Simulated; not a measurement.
**SnH₄− (quartet): correlated methods under varied settings**

What do other methods and options give for SnH₄− (quartet) at this geometry, and how long do they take?

Method: the settings change from run to run; program: unnamed code, Gaussian basis.

34 further runs of the same task are left out: 10 for a known fault of the program, 9 that didn't finish, 15 set aside as unsound or not needed. Runs told in other sessions of the task aren't counted.

## 1. What is computed

The geometry is a PBE0/def2-TZVPD stationary point (not a proven minimum) of the parent state, kept for this charge and spin. No spin-orbit coupling is included. Elements past krypton take def2 core potentials.

5 atoms, charge -1, spin multiplicity 4.

Atoms are counted from 1 here; the program's logs count them from 0.

Bond lengths: Sn1–H2 1.755 Å, Sn1–H3 1.755 Å, Sn1–H4 1.755 Å, Sn1–H5 1.755 Å. Angles: H2–Sn1–H3 109.5°, H2–Sn1–H4 109.5°, H2–Sn1–H5 109.5°, H3–Sn1–H4 109.5°, H3–Sn1–H5 109.5°, H4–Sn1–H5 109.5°.

Geometry (Å):

```xyz
5

Sn    0.00000    0.00000    0.00000
H     1.01190    1.01570    1.01290
H    -1.01480   -1.01160    1.01410
H    -1.01220    1.01130   -1.01700
H     1.01510   -1.01540   -1.01000
```

## 2. BCCD(T) on ROHF/def2-SVPD

The input, in.yaml:

```yaml
crystal:
  periodic: [false, false, false]
  atoms:
    - {symbol: Sn, position_ang: [0.000000, 0.000000, 0.000000]}
    - {symbol: H, position_ang: [1.011902, 1.015702, 1.012898]}
    - {symbol: H, position_ang: [-1.014802, -1.011602, 1.014099]}
    - {symbol: H, position_ang: [-1.012200, 1.011298, -1.016999]}
    - {symbol: H, position_ang: [1.015100, -1.015398, -1.009999]}
basis:
  gaussian: {orbitals: def2-SVPD}
total_charge: -1
magnetization: {spin_polarized: false, initial_magnetization: 3}
correlation: {method: bccd_t, electrons: outside_noble_gas}
scf: {lower_state_search: off}
```

Started as:

```sh
dft run in.yaml --threads 1 --pin off --events-out ev --progress --plain --max-ram 2393MiB
```

The program printed, cut to the lines that bear on the results:

```text
Functional definition: HF
  name "HF"
  cite "Fock, Z. Phys. 61, 126 (1930) doi:10.1007/BF01340294"
  parent pbe
[...]
742 factors; integrals over basis functions are off by at most 2.6e-4 eV
[...]
a density is far from that of the atoms, so the factors are made again for it
744 factors; integrals over basis functions are off by at most 2.6e-4 eV
[...]
mean field -5859.07110115 eV, -215.3168915464 hartree, gradient 2.7e-6 eV, S^2 3.750000; 1 other end points of the search recorded, 0 dependent functions left out
9 core orbitals not correlated: weight in the atoms' cores, before any rotation towards them, 0.995 or more for the frozen orbitals, at most 0.003 for the correlated occupied ones
reference -5859.07110115 eV, -215.3168915464 hartree; 6, 3 occupied and 49, 52 virtual orbitals, 744 factors
second order -3.11263959 eV of doubles, -0.03041750 eV of singles
cycle   1  -3.71330285 eV  change   -5.7e-1 eV  update   7.8e-2
[...]
cycle  15  -3.98474343 eV  change   -7.5e-6 eV  update   7.0e-6
perturbative correction -0.17120471 eV, -0.0062916569 hartree
Total energy: -5863.22704929 eV, -215.4696198235 hartree
Checks for a lower state left out: stability, starts, cluster_reference, orbital_swaps, neighbouring_geometries, increment
```

Wall time 3.8 s (1 thread of Arm Neoverse V1, shared host); peak memory 0.26 GiB.

From the report: correlation -4.1559 eV; largest double amplitude 0.05.

## 3. BCCD(T)/def2-SVPD

Changes to in.yaml since step 2:

```diff
@@ -11,4 +11,4 @@
 total_charge: -1
-magnetization: {spin_polarized: false, initial_magnetization: 3}
+magnetization: {spin_polarized: true, initial_magnetization: 3}
+hamiltonian: {xc: {name: B3LYP}, pseudopotentials: {relativity: none}}
 correlation: {method: bccd_t, electrons: outside_noble_gas}
-scf: {lower_state_search: off}
```

Same command.

The program printed, cut to the lines that bear on the results:

```text
Functional definition: B3LYP
  name "B3LYP"
  cite "Stephens, Devlin, Chabalowski & Frisch, J. Phys. Chem. 98, 11623 (1994) doi:10.1021/j100096a001"
  cite "Becke, Phys. Rev. A 38, 3098 (1988) doi:10.1103/PhysRevA.38.3098"
  cite "Lee, Yang & Parr, Phys. Rev. B 37, 785 (1988) doi:10.1103/PhysRevB.37.785"
  cite "Vosko, Wilk & Nusair, Can. J. Phys. 58, 1200 (1980) doi:10.1139/p80-159"
[...]
742 factors; integrals over basis functions are off by at most 2.6e-4 eV
[...]
mean field -5889.90239582 eV, -216.4499207271 hartree, gradient 4.2e-6 eV, S^2 3.752265; 20 other end points of the search recorded, 0 dependent functions left out
9 core orbitals not correlated: weight in the atoms' cores, before any rotation towards them, 0.996 or more for the frozen orbitals, at most 0.002 for the correlated occupied ones
reference -5858.52299772 eV, -215.2967491166 hartree; 6, 3 occupied and 49, 52 virtual orbitals, 742 factors
second order -3.49894342 eV of doubles, -0.27460575 eV of singles
cycle   1  -4.22018199 eV  change   -4.5e-1 eV  update   7.0e-2
[...]
cycle  15  -4.42567547 eV  change   -4.7e-6 eV  update   5.4e-6
perturbative correction -0.17064538 eV, -0.0062711022 hartree
Total energy: -5863.11931857 eV, -215.4656607925 hartree
```

Wall time 59 s (1 thread of Arm Neoverse V1, shared host); peak memory 0.26 GiB.

From the report: ⟨S²⟩ of the determinant 3.752 (pure quartet: 3.75); correlation -4.5963 eV; largest double amplitude 0.05.

## 4. CASSCF(3,10)/def2-SVP

The input, in.yaml:

```yaml
crystal:
  periodic: [false, false, false]
  atoms:
    - {symbol: Sn, position_ang: [0.000000, 0.000000, 0.000000]}
    - {symbol: H, position_ang: [1.011902, 1.015702, 1.012898]}
    - {symbol: H, position_ang: [-1.014802, -1.011602, 1.014099]}
    - {symbol: H, position_ang: [-1.012200, 1.011298, -1.016999]}
    - {symbol: H, position_ang: [1.015100, -1.015398, -1.009999]}
basis:
  gaussian: {orbitals: def2-SVP, point_charges: [{charge: -1.00, position_ang: [4.965, 0.471, 0.320]}]}
total_charge: -1
magnetization: {spin_polarized: false, initial_magnetization: 3}
correlation: {active_space: {window: {electrons: 3, orbitals: 10}, states: [{multiplicity: 4, weights: [1, 1, 1, 1]}], root: 0}}
accuracy: high
```

Launched as before.

The program printed, cut to the lines that bear on the results:

```text
Functional definition: HF
  name "HF"
  cite "Fock, Z. Phys. 61, 126 (1930) doi:10.1007/BF01340294"
  parent pbe
[...]
1116 factors; integrals over basis functions are off by at most 1.7e-9 eV
[...]
mean field -5855.24880038 eV, -215.1764245840 hartree, gradient 1.8e-8 eV, S^2 3.750000; 13 other end points of the search recorded, 0 dependent functions left out
reference -5855.24880038 eV, -215.1764245840 hartree; 15, 12 occupied and 31, 34 virtual orbitals, 1116 factors
state -5855.28422284 eV, -215.1777263351 hartree
state -5855.20290459 eV, -215.1747379448 hartree
state -5854.61410846 eV, -215.1531000858 hartree
state -5853.94583645 eV, -215.1285415425 hartree
Total energy: -5855.28422284 eV, -215.1777263351 hartree
```

Run time: 12 s. Hardware: 1 thread of Arm Neoverse V1, shared host.

From the report: 120 determinants; active occupations (of the averaged states) 1.00, 0.75, 0.50, 0.50, 0.25, 0.00, 0.00, 0.00, 0.00, 0.00.

## 5. BCCD(T)/def2-SVPD

The input, in.yaml:

```yaml
crystal:
  periodic: [false, false, false]
  atoms:
    - {symbol: Sn, position_ang: [0.000000, 0.000000, 0.000000]}
    - {symbol: H, position_ang: [1.011902, 1.015702, 1.012898]}
    - {symbol: H, position_ang: [-1.014802, -1.011602, 1.014099]}
    - {symbol: H, position_ang: [-1.012200, 1.011298, -1.016999]}
    - {symbol: H, position_ang: [1.015100, -1.015398, -1.009999]}
basis:
  gaussian: {orbitals: def2-SVPD}
total_charge: -1
magnetization: {spin_polarized: false, initial_magnetization: 3}
hamiltonian: {xc: {name: B3LYP}, pseudopotentials: {relativity: scalar}}
correlation: {method: bccd_t, electrons: outside_noble_gas}
scf: {lower_state_search: light}
```

Launched as before.

The program printed, cut to the lines that bear on the results:

```text
Functional definition: B3LYP
  name "B3LYP"
  cite "Stephens, Devlin, Chabalowski & Frisch, J. Phys. Chem. 98, 11623 (1994) doi:10.1021/j100096a001"
  cite "Becke, Phys. Rev. A 38, 3098 (1988) doi:10.1103/PhysRevA.38.3098"
  cite "Lee, Yang & Parr, Phys. Rev. B 37, 785 (1988) doi:10.1103/PhysRevB.37.785"
  cite "Vosko, Wilk & Nusair, Can. J. Phys. 58, 1200 (1980) doi:10.1139/p80-159"
[...]
742 factors; integrals over basis functions are off by at most 2.6e-4 eV
[...]
mean field -5889.88493975 eV, -216.4492792284 hartree, gradient 2.5e-6 eV, S^2 3.750000; 16 other end points of the search recorded, 0 dependent functions left out
[...]
9 core orbitals not correlated: weight in the atoms' cores, before any rotation towards them, 0.996 or more for the frozen orbitals, at most 0.002 for the correlated occupied ones
reference -5858.48756139 eV, -215.2954468557 hartree; 6, 3 occupied and 49, 52 virtual orbitals, 742 factors
second order -3.51092181 eV of doubles, -0.30480554 eV of singles
cycle   1  -4.25634950 eV  change   -4.4e-1 eV  update   6.9e-2
[...]
cycle  14  -4.45762266 eV  change   -5.5e-6 eV  update   6.6e-6
perturbative correction -0.17078295 eV, -0.0062761575 hartree
Total energy: -5863.11596700 eV, -215.4655376244 hartree
Relativity: scalar
```

It took 57 s on 1 thread of Arm Neoverse V1, shared host; peak memory 0.26 GiB.

From the report: correlation -4.6284 eV; largest double amplitude 0.05.

## 6. CCSD on ROHF/def2-SVP

Changes to in.yaml since step 5:

```diff
@@ -9,7 +9,5 @@
 basis:
-  gaussian: {orbitals: def2-SVPD}
+  gaussian: {orbitals: def2-SVP}
 total_charge: -1
 magnetization: {spin_polarized: false, initial_magnetization: 3}
-hamiltonian: {xc: {name: B3LYP}, pseudopotentials: {relativity: scalar}}
-correlation: {method: bccd_t, electrons: outside_noble_gas}
-scf: {lower_state_search: light}
+correlation: {method: ccsd, electrons: valence, diis_vectors: 1}
```

Launched as before.

The program printed, cut to the lines that bear on the results:

```text
Functional definition: HF
  name "HF"
  cite "Fock, Z. Phys. 61, 126 (1930) doi:10.1007/BF01340294"
  parent pbe
[...]
546 factors; integrals over basis functions are off by at most 4.4e-4 eV
[...]
a density is far from that of the atoms, so the factors are made again for it
567 factors; integrals over basis functions are off by at most 4.4e-4 eV
[...]
mean field -5857.85228164 eV, -215.2721007554 hartree, gradient 2.8e-6 eV, S^2 3.750000; 46 other end points of the search recorded, 0 dependent functions left out
[...]
determinant -5857.85228164 eV, -215.2721007554 hartree, with singles and doubles -5862.15751493 eV, -215.4303151606 hartree
determinant -5857.84575394 eV, -215.2718608669 hartree, with singles and doubles -5862.15125368 eV, -215.4300850638 hartree
determinant -5857.62605227 eV, -215.2637869794 hartree, with singles and doubles -5862.23504203 eV, -215.4331642288 hartree
[...]
determinant -5857.15666935 eV, -215.2465374753 hartree, with singles and doubles -5861.87264760 eV, -215.4198464794 hartree
determinant -5857.12146920 eV, -215.2452438937 hartree, with singles and doubles -5861.79183286 eV, -215.4168765924 hartree
determinant -5856.33609999 eV, -215.2163821075 hartree, with singles and doubles -5861.78061616 eV, -215.4164643862 hartree
determinant -5856.10328491 eV, -215.2078263110 hartree, with singles and doubles -5861.75127420 eV, -215.4153860891 hartree
determinant -5856.09774798 eV, -215.2076228325 hartree, with singles and doubles -5861.71106574 eV, -215.4139084553 hartree
4 core orbitals not correlated: weight in the atoms' cores, before any rotation towards them, 1.000 or more for the frozen orbitals, at most 0.000 for the correlated occupied ones
reference -5857.62605227 eV, -215.2637869794 hartree; 11, 8 occupied and 31, 34 virtual orbitals, 567 factors
second order -3.70220590 eV of doubles, -0.12614165 eV of singles
cycle   1  -4.61282125 eV  change   -6.8e-7 eV  update   2.8e-6
Total energy: -5862.23887352 eV, -215.4333050337 hartree
```

Wall time 50 s (1 thread of Arm Neoverse V1, shared host).

From the report: correlation -4.6128 eV; T1 0.025; largest double amplitude 0.11.

## 7. BCCD on ROHF/def2-SVPD

Changes to in.yaml since step 6:

```diff
@@ -9,5 +9,6 @@
 basis:
-  gaussian: {orbitals: def2-SVP}
+  gaussian: {orbitals: def2-SVPD}
 total_charge: -1
 magnetization: {spin_polarized: false, initial_magnetization: 3}
-correlation: {method: ccsd, electrons: valence, diis_vectors: 1}
+correlation: {method: bccd, electrons: outside_noble_gas}
+output: {forces: true}
```

Same command.

The program printed, cut to the lines that bear on the results:

```text
Functional definition: HF
  name "HF"
  cite "Fock, Z. Phys. 61, 126 (1930) doi:10.1007/BF01340294"
  parent pbe
[...]
742 factors; integrals over basis functions are off by at most 2.6e-4 eV
[...]
a density is far from that of the atoms, so the factors are made again for it
744 factors; integrals over basis functions are off by at most 2.6e-4 eV
[...]
mean field -5859.07110298 eV, -215.3168916134 hartree, gradient 2.3e-6 eV, S^2 3.750000; 49 other end points of the search recorded, 0 dependent functions left out
[...]
determinant -5859.07110298 eV, -215.3168916134 hartree, with singles and doubles -5863.06144910 eV, -215.4635341286 hartree
determinant -5858.89841963 eV, -215.3105456174 hartree, with singles and doubles -5862.86268925 eV, -215.4562298390 hartree
determinant -5858.58322663 eV, -215.2989624884 hartree, with singles and doubles -5862.88199108 eV, -215.4569391682 hartree
[...]
reference -5859.07110298 eV, -215.3168916134 hartree; 6, 3 occupied and 49, 52 virtual orbitals, 744 factors
second order -3.11263961 eV of doubles, -0.03041751 eV of singles
cycle   1  -3.98920607 eV  change    3.0e-3 eV  update   1.0e-2
[...]
cycle  18  -3.98474339 eV  change    5.9e-8 eV  update   8.7e-8
[...]
WARN: the results are in doubt because the forces break the atoms' symmetry
Total energy: -5863.05584637 eV, -215.4633282321 hartree
Atom 0 at     0.000000     0.000000     0.000000 Å, force     3.999287    -3.995723     4.018241 eV/Å
Atom 1 at     1.011902     1.015702     1.012898 Å, force    -0.036633     0.653815    -0.037964 eV/Å
Atom 2 at    -1.014802    -1.011602     1.014099 Å, force    -0.653848     0.036417    -0.037598 eV/Å
Atom 3 at    -1.012200     1.011298    -1.016999 Å, force    -3.273146     3.270229    -3.288662 eV/Å
Atom 4 at     1.015100    -1.015398    -1.009999 Å, force    -0.035660     0.035262    -0.654016 eV/Å
Dipole moment:    -0.165729     0.165581    -0.166513 e Å
In doubt: the forces break the atoms' symmetry
```

Wall time 1.7 min (1 thread of Arm Neoverse V1, shared host); peak memory 0.37 GiB.

From the report: correlation -3.9847 eV; largest double amplitude 0.05. The program marks this result as in doubt; its last lines say why.

## 8. The runs in one table

 † marks a result that the program doubts.

```tsv
level	correlated	functions	energy (eV)	time
BCCD(T) on ROHF/def2-SVPD	outside noble gas	64	-5863.2270	3.8 s
BCCD(T)/def2-SVPD (on B3LYP orbitals)	outside noble gas	64	-5863.1193	59 s
CASSCF(3,10)/def2-SVP (lowest root of an average, beside a point charge)		46	-5855.2842	12 s
BCCD(T)/def2-SVPD (on B3LYP orbitals, relativity set)	outside noble gas	64	-5863.1160	57 s
CCSD on ROHF/def2-SVP	valence	46	-5862.2389	50 s
BCCD on ROHF/def2-SVPD †	outside noble gas	64	-5863.0558	1.7 min
```

## 9. Results

| quantity | value |
| --- | --- |
| runs | 6 |
| quickest | BCCD(T) on ROHF/def2-SVPD, 3.8 s |
| slowest | BCCD on ROHF/def2-SVPD †, 1.7 min |

Total energies in different bases, with other cores or another treatment of relativity can't be set against each other. BCCD on ROHF/def2-SVPD † took 27 times as long as BCCD(T) on ROHF/def2-SVPD; the jobs differ in more than the method.
